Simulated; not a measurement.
## Molecular dynamics of Mg₂V₃O₈

input.yaml

```yaml
crystal:
  lattice:
    - [5.966406, 0.0, 0.0]
    - [-2.983203, 5.167059, 0.0]
    - [0.0, 0.0, 9.616904]
  atoms:
    - { symbol: Mg, position: [0.34505544, 0.67905508, 0.52859543] }
    - { symbol: Mg, position: [0.68391618, 0.33462523, 0.02411611] }
    - { symbol: Mg, position: [0.31527513, 0.63909786, 0.92075017] }
    - { symbol: Mg, position: [0.64963359, 0.33170987, 0.43004362] }
    - { symbol: V, position: [0.85188442, 0.17885839, 0.73280017], spin: 1.5 }
    - { symbol: V, position: [0.14482568, 0.33758281, 0.27355545], spin: 1.5 }
    - { symbol: V, position: [0.28992217, 0.10304397, 0.76158676], spin: 1.5 }
    - { symbol: V, position: [0.69177481, 0.85114126, 0.22358379], spin: 1.5 }
    - { symbol: V, position: [0.21521461, 0.88185899, 0.21808058], spin: 1.5 }
    - { symbol: V, position: [0.82226566, 0.67523864, 0.75121484], spin: 1.5 }
    - { symbol: O, position: [0.14914534, 0.32375402, 0.62213436] }
    - { symbol: O, position: [0.85597275, 0.1756274, 0.15828219] }
    - { symbol: O, position: [0.35521968, 0.19901969, 0.12929437] }
    - { symbol: O, position: [0.67368982, 0.82084557, 0.64425652] }
    - { symbol: O, position: [0.16685875, 0.82513248, 0.65369191] }
    - { symbol: O, position: [0.85843304, 0.68735789, 0.14895361] }
    - { symbol: O, position: [0.47157638, 0.96924627, 0.34472402] }
    - { symbol: O, position: [0.4892421, 0.448669, 0.86177841] }
    - { symbol: O, position: [0.93839031, 0.45135375, 0.86653462] }
    - { symbol: O, position: [0.03257196, 0.52694659, 0.36896456] }
    - { symbol: O, position: [-0.01889199, -0.02914409, 0.86676068] }
    - { symbol: O, position: [0.02851189, 0.02053942, 0.34439795] }
    - { symbol: O, position: [0.6350404, 0.29773624, 0.63503945] }
    - { symbol: O, position: [0.48661548, 0.53000788, 0.36025039] }
    - { symbol: O, position: [0.49746141, 0.00918302, 0.87260729] }
    - { symbol: O, position: [0.33887338, 0.67901532, 0.13879259] }
magnetization:
  spin_polarized: true
basis:
  ecutwfc: 420.0
kpoints:
  mp_grid: { grid: [2, 2, 1] }
hamiltonian:
  xc: pbe
  dispersion: d3bj
scf:
  occupations: { method: fermi_dirac, width: 0.05 }
  lower_state_search: "off"
  max_iter: 56
md:
  timestep: 1
  n_steps: 170
  ensemble: nvt_langevin
  temperature: 650.0
  initial_velocities: maxwell_boltzmann
  seed: 113530
  friction: 0.5
```

Run as:

```bash
$ dft run input.yaml --threads 2 --pin off --max-ram 5120MiB --backend cpu --events-out ev --progress --plain --runs-dir out
```

It goes on from the last frame of an earlier run, with new velocities.

Output, in part (step lines):

```
md step     0: t =     0.00 fs  T =   625.0 K  F+E_penalty+E_count = -34276.42233236 eV  E_kin = 2.100475 eV  (34 SCF iters)
md step     1: t =     1.00 fs  T =   633.0 K  F+E_penalty+E_count = -34276.37745525 eV  E_kin = 2.127260 eV  (18 SCF iters)
md step     2: t =     2.00 fs  T =   458.9 K  F+E_penalty+E_count = -34276.33067150 eV  E_kin = 1.542235 eV  (18 SCF iters)
md step     3: t =     3.00 fs  T =   644.2 K  F+E_penalty+E_count = -34276.30847477 eV  E_kin = 2.164930 eV  (18 SCF iters)
md step     4: t =     4.00 fs  T =   703.5 K  F+E_penalty+E_count = -34276.29701535 eV  E_kin = 2.364247 eV  (19 SCF iters)
md step     5: t =     5.00 fs  T =   714.8 K  F+E_penalty+E_count = -34276.30549938 eV  E_kin = 2.402305 eV  (14 SCF iters)
md step     6: t =     6.00 fs  T =   576.9 K  F+E_penalty+E_count = -34276.36066359 eV  E_kin = 1.938894 eV  (17 SCF iters)
md step     7: t =     7.00 fs  T =   602.2 K  F+E_penalty+E_count = -34276.40727264 eV  E_kin = 2.023714 eV  (18 SCF iters)
[... lines left out ...]
md step   170: t =   170.00 fs  T =   631.7 K  F+E_penalty+E_count = -34276.40593847 eV  E_kin = 2.122939 eV  (18 SCF iters)
```

The steps, from the saved trajectory:

```csv
time (fs),T (K),potential energy less start (eV)
0,625,0.000
5,715,0.117
10,655,0.093
15,617,0.128
20,570,0.037
25,695,-0.103
30,752,-0.161
35,594,0.030
40,653,0.108
45,717,0.233
50,476,0.290
55,706,0.400
60,624,0.273
65,776,0.076
70,798,0.165
75,757,0.255
80,653,0.373
85,754,0.364
90,486,0.555
95,615,0.334
100,674,0.171
105,930,0.448
110,783,0.310
115,758,0.164
120,694,0.171
125,751,0.108
130,771,-0.072
135,682,-0.005
140,570,-0.032
145,685,-0.081
150,710,0.120
155,603,0.024
160,790,-0.165
165,718,-0.131
170,632,0.016
```

The run went to its last step. A run of 0.17 ps of so small a system gives no equilibrium averages. No Hubbard correction was used and the magnetic state wasn't searched. The friction is so strong that the motion is overdamped, so the time scale means little. Limits of this set-up: coarse k mesh.

Mean squared displacements from the first frame to the last, about the centre of mass: Mg 0.01 Å², V 0.01 Å², O 0.04 Å².

Last frame:

```xyz
26
Lattice="5.9664 0.0000 0.0000 -2.9832 5.1671 0.0000 0.0000 0.0000 9.6169" Properties=species:S:1:pos:R:3
Mg 0.035 3.544 5.045
Mg 2.978 1.740 0.228
Mg 0.025 3.293 8.809
Mg 2.791 1.687 4.218
V 4.480 0.963 6.998
V -0.151 1.757 2.606
V 1.390 0.512 7.240
V 1.653 4.354 2.216
V -1.366 4.544 2.102
V 2.859 3.437 7.327
O 0.051 1.508 6.190
O 4.762 0.850 1.332
O 1.559 0.800 1.297
O 1.516 4.366 6.280
O -1.452 4.149 6.371
O 3.043 3.523 1.402
O -0.099 4.985 3.475
O 1.723 2.434 8.417
O 4.270 2.487 8.350
O -1.351 2.389 3.562
O 0.010 0.102 8.229
O 0.051 0.109 3.347
O 2.974 1.442 6.098
O 1.283 2.681 3.551
O 2.928 0.029 8.231
O 0.134 3.346 1.308
```

The run took 34 min on 2 threads of AMD EPYC 7B13 (Zen 3), on a shared host, peak memory 0.97 GiB.
